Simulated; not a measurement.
# Zn3CdS4: candidate structures

2 trial structures of Zn3CdS4 are relaxed, then compared.

Program: an electronic-structure code. Level of theory: DFT PBE, scalar-relativistic, plane waves, PAW. These are calculated values, not measurements.

**1. The structure to begin with**

It takes space group P-43m (No. 215, cubic). The conventional cell has a = 5.511 Å, b = 5.511 Å, c = 5.511 Å, α = 90.00°, β = 90.00°, γ = 90.00°. Zn (site symmetry -42m) is surrounded by 4 S at 2.35 Å. Cd (site symmetry -43m) has 4 S at 2.51 Å in its first shell of neighbours. S (site symmetry 3m) is surrounded by 3 Zn at 2.35 Å and 1 Cd at 2.51 Å.

Structure file:

```cif
data_structure
_symmetry_space_group_name_H-M 'P-43m'
_symmetry_Int_Tables_number 215
_cell_length_a 5.5110
_cell_length_b 5.5110
_cell_length_c 5.5110
_cell_angle_alpha 90.000
_cell_angle_beta 90.000
_cell_angle_gamma 90.000
_cell_volume 167.38
loop_
_atom_site_label
_atom_site_type_symbol
_atom_site_symmetry_multiplicity
_atom_site_Wyckoff_symbol
_atom_site_fract_x
_atom_site_fract_y
_atom_site_fract_z
_atom_site_occupancy
Zn1 Zn 3 c 0.00000 0.50000 0.50000 1
Cd1 Cd 1 a 0.00000 0.00000 0.00000 1
S1 S 4 e 0.26268 0.26268 0.26268 1
```

This is candidate A: structure listed in a database for this formula (P-43m, No. 215).

**2. Probe: one point at the start (candidate A)**

File input.yaml:

```yaml
crystal:
  lattice:
    - [5.51101202, 0.0, 0.0]
    - [0.0, 5.51101202, 0.0]
    - [0.0, 0.0, 5.51101202]
  atoms:
    - { symbol: Zn, position: [0.0, 0.5, 0.5] }
    - { symbol: Zn, position: [0.5, 0.0, 0.5] }
    - { symbol: Zn, position: [0.5, 0.5, 0.0] }
    - { symbol: Cd, position: [0.0, 0.0, 0.0] }
    - { symbol: S, position: [0.26268019, 0.26268019, 0.26268019] }
    - { symbol: S, position: [0.73731981, 0.73731981, 0.26268019] }
    - { symbol: S, position: [0.26268019, 0.73731981, 0.73731981] }
    - { symbol: S, position: [0.73731981, 0.26268019, 0.73731981] }
basis:
  ecutwfc: 420
kpoints:
  mp_grid: { grid: [4, 4, 4] }
hamiltonian:
  xc: pbe
scf:
  occupations: { method: gaussian, width: 0.1 }
  lower_state_search: "off"
output:
  forces: true
  stress: true
  eigenvalues: true
```

On the command line:

```bash
$ dft run input.yaml --threads 1 --pin off --max-ram 2560MiB --backend cpu --events-out ev --progress --plain --runs-dir out
```

Standard output, cut to the lines that bear on the results:

```text
[...]
SCF converged after 7 iterations
Free energy (F): -21825.877708 eV
[...]
E sigma→0 (E₀):  -21825.877708 eV
Fermi energy:    7.052178 eV
[...]
--- Forces (eV/Å), atoms counted from 1 ---
  atom   1  Zn    -0.00000000    -0.00000000     0.00000000
  atom   2  Zn    -0.00000000     0.00000000     0.00000000
  atom   3  Zn    -0.00000000     0.00000000    -0.00000000
  atom   4  Cd    -0.00000000     0.00000000    -0.00000000
  atom   5  S     -0.02027734    -0.02027734    -0.02027734
  atom   6  S      0.02027734     0.02027734    -0.02027734
  atom   7  S     -0.02027734     0.02027734     0.02027734
  atom   8  S      0.02027734    -0.02027734     0.02027734
[...]
--- Stress (GPa, compression-positive) ---
        1.969493       0.000000      -0.000000
        0.000000       1.969493      -0.000000
       -0.000000      -0.000000       1.969493
  P = ⅓ Tr σ = 1.9695 GPa (19.695 kbar)
--- Band table (eV; the first three rows and the last of 10) ---
[...]
```

It took 8.2 s on 1 thread of Arm Neoverse V1, shared host; peak memory 0.38 GiB.

Read-out: pressure 2.0 GPa, largest force 0.04 eV/Å, gap on this mesh 1.78 eV. The gap decides the next run's mesh: 6×6×6 points and a smearing of 0.02 eV.

**3. Full relaxation (candidate A)**

Changes to input.yaml since step 2:

```diff
@@ -17,3 +17,3 @@
 kpoints:
-  mp_grid: { grid: [4, 4, 4] }
+  mp_grid: { grid: [6, 6, 6] }
 hamiltonian:
@@ -21,4 +21,3 @@
 scf:
-  occupations: { method: gaussian, width: 0.1 }
-  lower_state_search: "off"
+  occupations: { method: gaussian, width: 0.02 }
 output:
@@ -27 +26,6 @@
   eigenvalues: true
+relax:
+  adjacent_minimum: "off"
+  f_tol: 0.01
+  max_steps: 80
+  cell: { stress_tol: 0.05 }
```

On the command line:

```bash
$ dft run input.yaml --threads 1 --pin off --max-ram 2560MiB --backend cpu --events-out ev --progress --plain --runs-dir out
```

Standard output:

```text
Warning: RAYON_NUM_THREADS=1 ignored (pool sized by the plan → 1); use --threads N
Engine: dft, aarch64-unknown-linux-gnu
Pseudopotentials: kind: paw
Pseudopotential: Zn, paw, valence charge 12, recommended cutoff 420 eV (normal), Zn.paw
Pseudopotential: Cd, paw, valence charge 20, recommended cutoff 420 eV (normal), Cd.paw
Pseudopotential: S, paw, valence charge 6, recommended cutoff 420 eV (normal), S.paw
Functional definition: PBE
  parameter kappa = 0.804
  parameter beta = 0.06672455060314922
  exchange = pbe_x(kappa = kappa, mu = beta*pi^2/3)
  correlation = pbe_c(beta = beta)
Crystal: 8 atoms, lattice volume = 167.376 Å³
Basis set: ecut = 420 eV, 3239 PW (Γ), exchange–correlation on 80×80×80 points (8 copies of the dense FFT grid, shifted against one another)
Bands: 48, of which v1, the nominal top of the filled ones, is band 40 counted from 1 (39 counted from 0)
Symmetry: 24 space group operations
Space group: P-43m (ITA 215), of the structure as read, at distance tolerance 5.5e-5 Å
k-points: 20 of 216 (time reversal used)
Non-local potential: Zn, projectors of the file, l = 0: 2, l = 1: 2, l = 2: 3, l = 3: 1
Non-local potential: Cd, projectors of the file, l = 0: 3, l = 1: 2, l = 2: 2, l = 3: 1
Non-local potential: S, projectors of the file, l = 0: 2, l = 1: 2, l = 2: 2
PAW form: soft (Blöchl's): semilocal exchange-correlation on the pseudo side does not see the compensation charge
PAW one-centre angular grid: Zn, 590 points (default); XC on 64 Gauss nodes
PAW one-centre angular grid: Cd, 590 points (default); XC on 64 Gauss nodes
PAW one-centre angular grid: S, 110 points (default); XC on 64 Gauss nodes
Initial density: superposition of atomic densities (neutral atoms: chi_scale 0, normalization atom), corrected by the library's trained network
Initial wavefunctions: pseudopotential atomic-orbital guess
Functional: x = pbe(κ = 0.804, μ = 0.2195149727645171), c = pbe(β = 0.06672455060314922)
SCF iter   1: F=—  HF=-21825.877524 eV  |F-HF|=—  |Δ(HF+E_count)|=         —  Δρ=6.54e-4  dr2=9.58e-4  ethr=1.77e-3  ⟨swp⟩=8.3  Hψ=3844  notcnv=0
preconditioner: auto → Resta (q_TF=auto, 2.412 Å⁻¹)  ε∞=6.2  [insulator: Δε(μ)=1.774 eV  Ē_g=10.663 eV  σ=0.020 eV  W_gap=1.00  n_scr=32 (ndim 8)  ℏωp=24.4 eV  f_vac=0.051  D(μ)=0.00/eV (n_scr^D=0)  ε∞_Penn≈6.2]
SCF iter   2: F=—  HF=-21825.879838 eV  |F-HF|=—  |Δ(HF+E_count)|=   2.31e-3  Δρ=4.51e-4  dr2=2.90e-4  ethr=1.20e-6  ⟨swp⟩=3.2  Hψ=2358  notcnv=0  defer=24
SCF iter   3: F=—  HF=-21825.879927 eV  |F-HF|=—  |Δ(HF+E_count)|=   8.88e-5  Δρ=1.65e-4  dr2=4.66e-5  ethr=3.63e-7  ⟨swp⟩=2.0  Hψ=1440  notcnv=0  defer=24
SCF iter   4: F=—  HF=-21825.879543 eV  |F-HF|=—  |Δ(HF+E_count)|=   3.84e-4  Δρ=6.30e-5  dr2=4.91e-6  ethr=5.82e-8  ⟨swp⟩=2.0  Hψ=1620  notcnv=0  defer=24
SCF iter   5: F=—  HF=-21825.879546 eV  |F-HF|=—  |Δ(HF+E_count)|=   2.49e-6  Δρ=3.00e-5  dr2=1.40e-6  ethr=6.14e-9  ⟨swp⟩=2.5  Hψ=1683  notcnv=0  defer=24
SCF iter   6: F=—  HF=-21825.879548 eV  |F-HF|=—  |Δ(HF+E_count)|=   2.08e-6  Δρ=9.54e-6  dr2=1.78e-7  ethr=1.75e-9  ⟨swp⟩=2.0  Hψ=1623  notcnv=0  defer=24
SCF iter   7: F=-21825.879548 eV  HF=-21825.879548 eV  |F-HF|=2.19e-8  |Δ(HF+E_count)|=   2.36e-7  Δρ=3.77e-6  dr2=2.34e-8  ethr=1.25e-10  ⟨swp⟩=8.2  Hψ=3952  notcnv=0
SCF 1 converged in 7 iterations: F = -21825.879548 eV  dr2 = 2.34e-8
relax step   1: F+E_penalty+E_count = -21825.87954797 eV  Δ(F+E_penalty+E_count) = +0.000e0 eV  max|allowed force component| = 2.019e-2 eV/Å  Δτ_max = 0.0000 Å  P = +1.970 GPa  Ω = 167.376 Å³  (7 SCF iters, dr2 threshold 1.00e-7 eV, accepted)
Crystal: 8 atoms, lattice volume = 170.618 Å³
Basis set: ecut = 420 eV, 3287 PW (Γ), exchange–correlation on 80×80×80 points (8 copies of the dense FFT grid, shifted against one another)
Initial density: handed on by an earlier stage of this run
Initial wavefunctions: those handed on with the density
iter 1 solved again at ethr=1.28e-6 eV; its pass at ethr=3.10e-3 eV (dr2=1.02e-3 eV) is discarded
SCF iter   1: F=—  HF=-21825.904595 eV  |F-HF|=—  |Δ(HF+E_count)|=         —  Δρ=7.60e-4  dr2=1.01e-3  ethr=1.28e-6  ⟨swp⟩=2.1  Hψ=4343  notcnv=0
preconditioner: auto → Resta (q_TF=auto, 2.405 Å⁻¹)  ε∞=6.2  [insulator: Δε(μ)=1.708 eV  Ē_g=10.575 eV  σ=0.020 eV  W_gap=1.00  n_scr=32 (ndim 8)  ℏωp=24.1 eV  f_vac=0.058  D(μ)=0.00/eV (n_scr^D=0)  ε∞_Penn≈6.2]
SCF iter   2: F=—  HF=-21825.904436 eV  |F-HF|=—  |Δ(HF+E_count)|=   1.59e-4  Δρ=3.71e-4  dr2=3.17e-4  ethr=1.26e-6  ⟨swp⟩=2.0  Hψ=1653  notcnv=0
SCF iter   3: F=—  HF=-21825.904006 eV  |F-HF|=—  |Δ(HF+E_count)|=   4.30e-4  Δρ=3.01e-4  dr2=9.35e-5  ethr=3.96e-7  ⟨swp⟩=2.0  Hψ=1500  notcnv=0
SCF iter   4: F=—  HF=-21825.903980 eV  |F-HF|=—  |Δ(HF+E_count)|=   2.68e-5  Δρ=7.33e-5  dr2=1.31e-5  ethr=1.17e-7  ⟨swp⟩=2.0  Hψ=1497  notcnv=0
SCF iter   5: F=—  HF=-21825.903992 eV  |F-HF|=—  |Δ(HF+E_count)|=   1.28e-5  Δρ=2.35e-5  dr2=1.03e-6  ethr=1.64e-8  ⟨swp⟩=2.0  Hψ=1665  notcnv=0
SCF iter   6: F=-21825.903995 eV  HF=-21825.903995 eV  |F-HF|=6.19e-8  |Δ(HF+E_count)|=   2.28e-6  Δρ=5.76e-6  dr2=3.62e-8  ethr=1.00e-9  ⟨swp⟩=5.9  Hψ=3977  notcnv=0
SCF 2 converged in 6 iterations: F = -21825.903995 eV  dr2 = 3.62e-8
relax step   2: F+E_penalty+E_count = -21825.90399476 eV  Δ(F+E_penalty+E_count) = -2.445e-2 eV  max|allowed force component| = 3.678e-2 eV/Å  Δτ_max = 0.0015 Å  P = +0.614 GPa  Ω = 170.618 Å³  energy of the carried Pulay correction = -1.146e-3 eV  (6 SCF iters, dr2 threshold 8.00e-7 eV, accepted)
Crystal: 8 atoms, lattice volume = 172.176 Å³
Basis set: ecut = 420 eV, 3407 PW (Γ), exchange–correlation on 80×80×80 points (8 copies of the dense FFT grid, shifted against one another)
iter 1 solved again at ethr=8.07e-7 eV; its pass at ethr=3.10e-3 eV (dr2=6.46e-4 eV) is discarded
SCF iter   1: F=—  HF=-21825.907819 eV  |F-HF|=—  |Δ(HF+E_count)|=         —  Δρ=4.87e-4  dr2=3.13e-4  ethr=8.07e-7  ⟨swp⟩=2.0  Hψ=4286  notcnv=0
preconditioner: auto → Resta (q_TF=auto, 2.401 Å⁻¹)  ε∞=6.2  [insulator: Δε(μ)=1.677 eV  Ē_g=10.537 eV  σ=0.020 eV  W_gap=1.00  n_scr=32 (ndim 8)  ℏωp=24.0 eV  f_vac=0.057  D(μ)=0.00/eV (n_scr^D=0)  ε∞_Penn≈6.2]
SCF iter   2: F=—  HF=-21825.907311 eV  |F-HF|=—  |Δ(HF+E_count)|=   5.08e-4  Δρ=2.33e-4  dr2=9.16e-5  ethr=3.92e-7  ⟨swp⟩=2.1  Hψ=1521  notcnv=0
SCF iter   3: F=—  HF=-21825.907320 eV  |F-HF|=—  |Δ(HF+E_count)|=   9.03e-6  Δρ=1.70e-4  dr2=2.88e-5  ethr=1.14e-7  ⟨swp⟩=2.0  Hψ=1489  notcnv=0
SCF iter   4: F=—  HF=-21825.907312 eV  |F-HF|=—  |Δ(HF+E_count)|=   8.05e-6  Δρ=3.89e-5  dr2=3.45e-6  ethr=3.60e-8  ⟨swp⟩=2.0  Hψ=1496  notcnv=0
SCF iter   5: F=-21825.907316 eV  HF=-21825.907315 eV  |F-HF|=5.49e-7  |Δ(HF+E_count)|=   3.12e-6  Δρ=1.25e-5  dr2=3.45e-7  ethr=1.00e-9  ⟨swp⟩=5.9  Hψ=3944  notcnv=0
SCF 3 converged in 5 iterations: F = -21825.907316 eV  dr2 = 3.45e-7
relax step   3: F+E_penalty+E_count = -21825.90731570 eV  Δ(F+E_penalty+E_count) = -3.321e-3 eV  max|allowed force component| = 4.941e-3 eV/Å  Δτ_max = 0.0070 Å  P = +0.027 GPa  Ω = 172.176 Å³  energy of the carried Pulay correction = -1.689e-3 eV  (5 SCF iters, dr2 threshold 8.00e-7 eV, accepted)
Initial wavefunctions: pseudopotential atomic-orbital guess (no wavefunctions were taken with the density)
iter 1 solved again at ethr=1.43e-7 eV; its pass at ethr=3.10e-3 eV (dr2=1.15e-4 eV) is discarded
SCF iter   1: F=—  HF=-21825.905743 eV  |F-HF|=—  |Δ(HF+E_count)|=         —  Δρ=2.71e-4  dr2=3.46e-6  ethr=1.43e-7  ⟨swp⟩=3.0  Hψ=6603  notcnv=0
preconditioner: auto → Resta (q_TF=auto, 2.401 Å⁻¹)  ε∞=6.2  [insulator: Δε(μ)=1.679 eV  Ē_g=10.537 eV  σ=0.020 eV  W_gap=1.00  n_scr=32 (ndim 8)  ℏωp=24.0 eV  f_vac=0.056  D(μ)=0.00/eV (n_scr^D=0)  ε∞_Penn≈6.2]
SCF iter   2: F=—  HF=-21825.908018 eV  |F-HF|=—  |Δ(HF+E_count)|=   2.28e-3  Δρ=1.45e-4  dr2=2.99e-6  ethr=4.32e-9  ⟨swp⟩=2.0  Hψ=1680  notcnv=0
SCF iter   3: F=—  HF=-21825.908821 eV  |F-HF|=—  |Δ(HF+E_count)|=   8.02e-4  Δρ=5.43e-5  dr2=2.55e-7  ethr=3.74e-9  ⟨swp⟩=2.0  Hψ=1592  notcnv=0
SCF iter   4: F=—  HF=-21825.908963 eV  |F-HF|=—  |Δ(HF+E_count)|=   1.42e-4  Δρ=4.15e-6  dr2=2.90e-8  ethr=3.19e-10  ⟨swp⟩=2.0  Hψ=1680  notcnv=0
SCF iter   5: F=—  HF=-21825.908963 eV  |F-HF|=—  |Δ(HF+E_count)|=   1.60e-7  Δρ=2.13e-6  dr2=1.09e-8  ethr=3.62e-11  ⟨swp⟩=2.0  Hψ=1614  notcnv=0
SCF iter   6: F=—  HF=-21825.908963 eV  |F-HF|=—  |Δ(HF+E_count)|=   1.33e-8  Δρ=8.22e-7  dr2=1.79e-9  ethr=1.36e-11  ⟨swp⟩=2.0  Hψ=1671  notcnv=0
SCF iter   7: F=—  HF=-21825.908963 eV  |F-HF|=—  |Δ(HF+E_count)|=   1.14e-8  Δρ=3.81e-7  dr2=1.36e-10  ethr=2.24e-12  ⟨swp⟩=2.0  Hψ=1680  notcnv=0
SCF iter   8: F=-21825.908963 eV  HF=-21825.908963 eV  |F-HF|=7.64e-11  |Δ(HF+E_count)|=  1.13e-10  Δρ=1.03e-7  dr2=1.38e-11  ethr=1.00e-12  ⟨swp⟩=4.0  Hψ=3324  notcnv=0
SCF 4 converged in 8 iterations: F = -21825.908963 eV  dr2 = 1.38e-11
relax step   4: F+E_penalty+E_count = -21825.90896282 eV  Δ(F+E_penalty+E_count) = -1.647e-3 eV  max|allowed force component| = 4.995e-3 eV/Å  Δτ_max = 0.0000 Å  P = +0.026 GPa  Ω = 172.176 Å³  stress off target by 2.61e-2 GPa  SCF on the basis re-selected at this cell (its energy is not comparable with the rows above)  (8 SCF iters)
basis re-selected at this cell: Δ(F+E_penalty+E_count) = -1.647e-3 eV, ΔP = -0.001 GPa vs the last step (what re-selecting the basis moved, of the pressure what is left beyond the Pulay correction that the steps carried, after the strain that the cell walked since its last selection, with what the two solves' SCF thresholds leave and, on support functions, any second-order correction that the steps lacked; it is no measure of the basis error at this ecutwfc). This SCF's stress stands 2.61e-2 GPa from its target on what of the cell is left free (relax.cell.stress_tol is 5.00e-2 GPa) and its largest allowed force component is 5.00e-3 eV/Å (relax.f_tol is 1.00e-2 eV/Å): within both
SCF converged after 8 iterations
Free energy (F): -21825.908963 eV
Harris-Foulkes:  -21825.908963 eV  (|F-HF|=7.64e-11)
Internal energy: -21825.908963 eV  (E = F + TS)
E sigma→0 (E₀):  -21825.908963 eV
Fermi energy:    6.627175 eV
--- Per-component energies (eV) ---
  E_band       = -513.339493
  E_kinetic    = 1324.084658
  E_local      = -10284.570788  (includes V_loc(G=0)·N_el)
  E_nonlocal   = 1991.529881
  E_hartree    = 4468.125295
  E_xc         = -975.509413
  E_vxc        = -725.656602  (∫ρ·V_xc dr)
  E_paw        = -11970.820229  (= ΣΔE_a)
  E_vpaw       = -1754.976264  (= ΣTr[D̂ρ^β])
  E_aug_tail   = -0.001058  (compensation charges beyond the density's cutoff)
  E_ewald      = -6378.747310
  E_smearing   = -0.000000  (= −TS)
  E_closure    = -0.000000  (closes the sum)
  Σ components = -21825.908963   (vs F -21825.908963, Δ=0.00e0)
--- Forces (eV/Å), atoms counted from 1 ---
  atom   1  Zn    -0.00000000    -0.00000000     0.00000000
  atom   2  Zn    -0.00000000    -0.00000000    -0.00000000
  atom   3  Zn    -0.00000000    -0.00000000    -0.00000000
  atom   4  Cd     0.00000000    -0.00000000    -0.00000000
  atom   5  S      0.00499514     0.00499514     0.00499514
  atom   6  S     -0.00499514    -0.00499514     0.00499514
  atom   7  S      0.00499514    -0.00499514    -0.00499514
  atom   8  S     -0.00499514     0.00499514    -0.00499514
  max |Σ_I F_I| component: 3.21e-17 eV/Å
--- Stress (GPa, compression-positive) ---
        0.026093      -0.000000       0.000000
       -0.000000       0.026093       0.000000
        0.000000       0.000000       0.026093
  P = ⅓ Tr σ = 0.0261 GPa (0.261 kbar)
--- Band table (eV; the first three rows and the last of 20) ---
  k-point 0: bands = ["-95.4851", "-56.5575", "-56.5575", "-56.5575", "-6.9631", "-5.9525", "-5.9525", "-5.9525", "-1.5521", "-1.5521", "-1.5521", "-1.5488", "-1.5488", "-0.3616", "-0.2950", "-0.2950", "-0.2950", "-0.1709", "-0.1709", "-0.1237", "-0.1237", "-0.1237", "0.0766", "0.0766", "0.0898", "0.1841", "0.1841", "0.1841", "1.2866", "1.2866", "1.8650", "3.7202", "3.7202", "3.7202", "3.8020", "3.8020", "3.8020", "5.7880", "5.7880", "5.7880", "7.4661", "9.3229", "9.3229", "9.3229", "9.6414", "10.0763", "10.0763", "12.2626"]
  k-point 1: bands = ["-95.4851", "-56.5575", "-56.5575", "-56.5575", "-6.9052", "-6.0260", "-5.9521", "-5.9521", "-1.5916", "-1.5497", "-1.5497", "-1.5405", "-1.5279", "-0.3473", "-0.2946", "-0.2946", "-0.2760", "-0.1935", "-0.1708", "-0.1434", "-0.1434", "-0.1038", "0.0618", "0.0761", "0.0822", "0.1045", "0.2156", "0.2156", "1.2817", "1.4873", "1.9884", "3.6117", "3.6117", "3.6317", "3.6533", "3.8991", "3.8991", "5.2123", "5.6319", "5.6319", "8.1027", "9.4248", "9.6819", "9.6819", "9.8525", "10.3045", "10.3736", "11.9140"]
  k-point 2: bands = ["-95.4851", "-56.5575", "-56.5575", "-56.5575", "-6.7456", "-6.2168", "-5.9513", "-5.9513", "-1.6476", "-1.5450", "-1.5450", "-1.5241", "-1.5053", "-0.3418", "-0.2887", "-0.2887", "-0.2658", "-0.1848", "-0.1848", "-0.1844", "-0.1707", "-0.0525", "0.0173", "0.0273", "0.0563", "0.0760", "0.2785", "0.2785", "1.2708", "1.6974", "2.5078", "3.3660", "3.3813", "3.3813", "3.4638", "4.2105", "4.2105", "4.2792", "5.2319", "5.2319", "9.1393", "9.7471", "10.1127", "10.6073", "10.6073", "11.0090", "11.0965", "11.1910"]
  k-point 19: bands = ["-95.4851", "-56.5575", "-56.5575", "-56.5575", "-6.2220", "-6.2220", "-6.2220", "-6.1546", "-1.5489", "-1.5489", "-1.5489", "-1.4745", "-1.4745", "-0.3270", "-0.3270", "-0.3270", "-0.2089", "-0.2089", "0.0099", "0.0099", "0.0099", "0.0526", "0.0526", "0.0526", "0.1374", "0.1374", "0.1374", "0.1659", "0.8577", "0.8577", "0.8577", "1.1687", "4.7503", "4.7503", "4.9639", "4.9639", "4.9639", "5.1918", "5.1918", "5.1918", "8.8848", "8.8848", "8.8848", "9.0504", "12.4630", "12.4630", "12.4630", "12.7971"]
--- Relaxed structure (3 steps of the walk, 3 accepted, 1 SCFs on fresh bases) ---
  F+E_penalty+E_count = -21825.90896282 eV   max|allowed force component| = 4.995e-3 eV/Å   (the final SCF, on the basis selected at the relaxed cell)
  cell:  # Å, volume = 172.1758 Å³
    - [5.563191431852143, -6.520075332560926e-36, 4.172848212839011e-34]
    - [3.7866591354488616e-34, 5.563191431852143, -1.2518544638517033e-33]
    - [4.172848212839011e-34, -1.2518544638517033e-33, 5.563191431852143]
  atoms:
    - { symbol: Zn, position: [-3.4428409790506017e-20, 0.5, 0.5] }
    - { symbol: Zn, position: [0.5, 2.213254915103938e-20, 0.5] }
    - { symbol: Zn, position: [0.5, 0.5, -4.918344255786533e-21] }
    - { symbol: Cd, position: [-3.442840979050605e-20, 2.213254915103944e-20, -4.918344255786546e-21] }
    - { symbol: S, position: [0.26211208726647617, 0.26211208726647617, 0.26211208726647617] }
    - { symbol: S, position: [0.7378879127335238, 0.7378879127335238, 0.26211208726647617] }
    - { symbol: S, position: [0.26211208726647617, 0.7378879127335238, 0.7378879127335238] }
    - { symbol: S, position: [0.7378879127335238, 0.26211208726647617, 0.7378879127335238] }
```

It took 84 s on 1 thread of Arm Neoverse V1, shared host; peak memory 0.45 GiB.

Relaxation path:

| step | E - E(step 1) (eV/cell) | largest force component (eV/Å) | pressure (GPa) | volume (Å³) |
| --- | --- | --- | --- | --- |
| 1 | 0.0000 | 0.0202 | 1.97 | 167.38 |
| 2 | -0.0244 | 0.0368 | 0.61 | 170.62 |
| 3 | -0.0278 | 0.0049 | 0.03 | 172.18 |
| 4 | -0.0294 | 0.0050 | 0.03 | 172.18 |

Step 1 is the start. Step 4 repeats the geometry before it on a plane-wave basis chosen anew for that cell, so its energy need not be comparable with the rows above.

|  | before | after | change |
| --- | --- | --- | --- |
| a (Å) | 5.511 | 5.563 | +0.9 % |
| b (Å) | 5.511 | 5.563 | +0.9 % |
| c (Å) | 5.511 | 5.563 | +0.9 % |
| volume (Å³/atom) | 20.92 | 21.52 | +2.9 % |
| shortest distance (Å) | 2.349 | 2.373 | +1.0 % |
| space group (0.01 Å) | P-43m | P-43m | same |

Forces and stress were held to the start's 24 operations: a distortion of lower symmetry was not tested.

(Continued in part 2 of 4.)
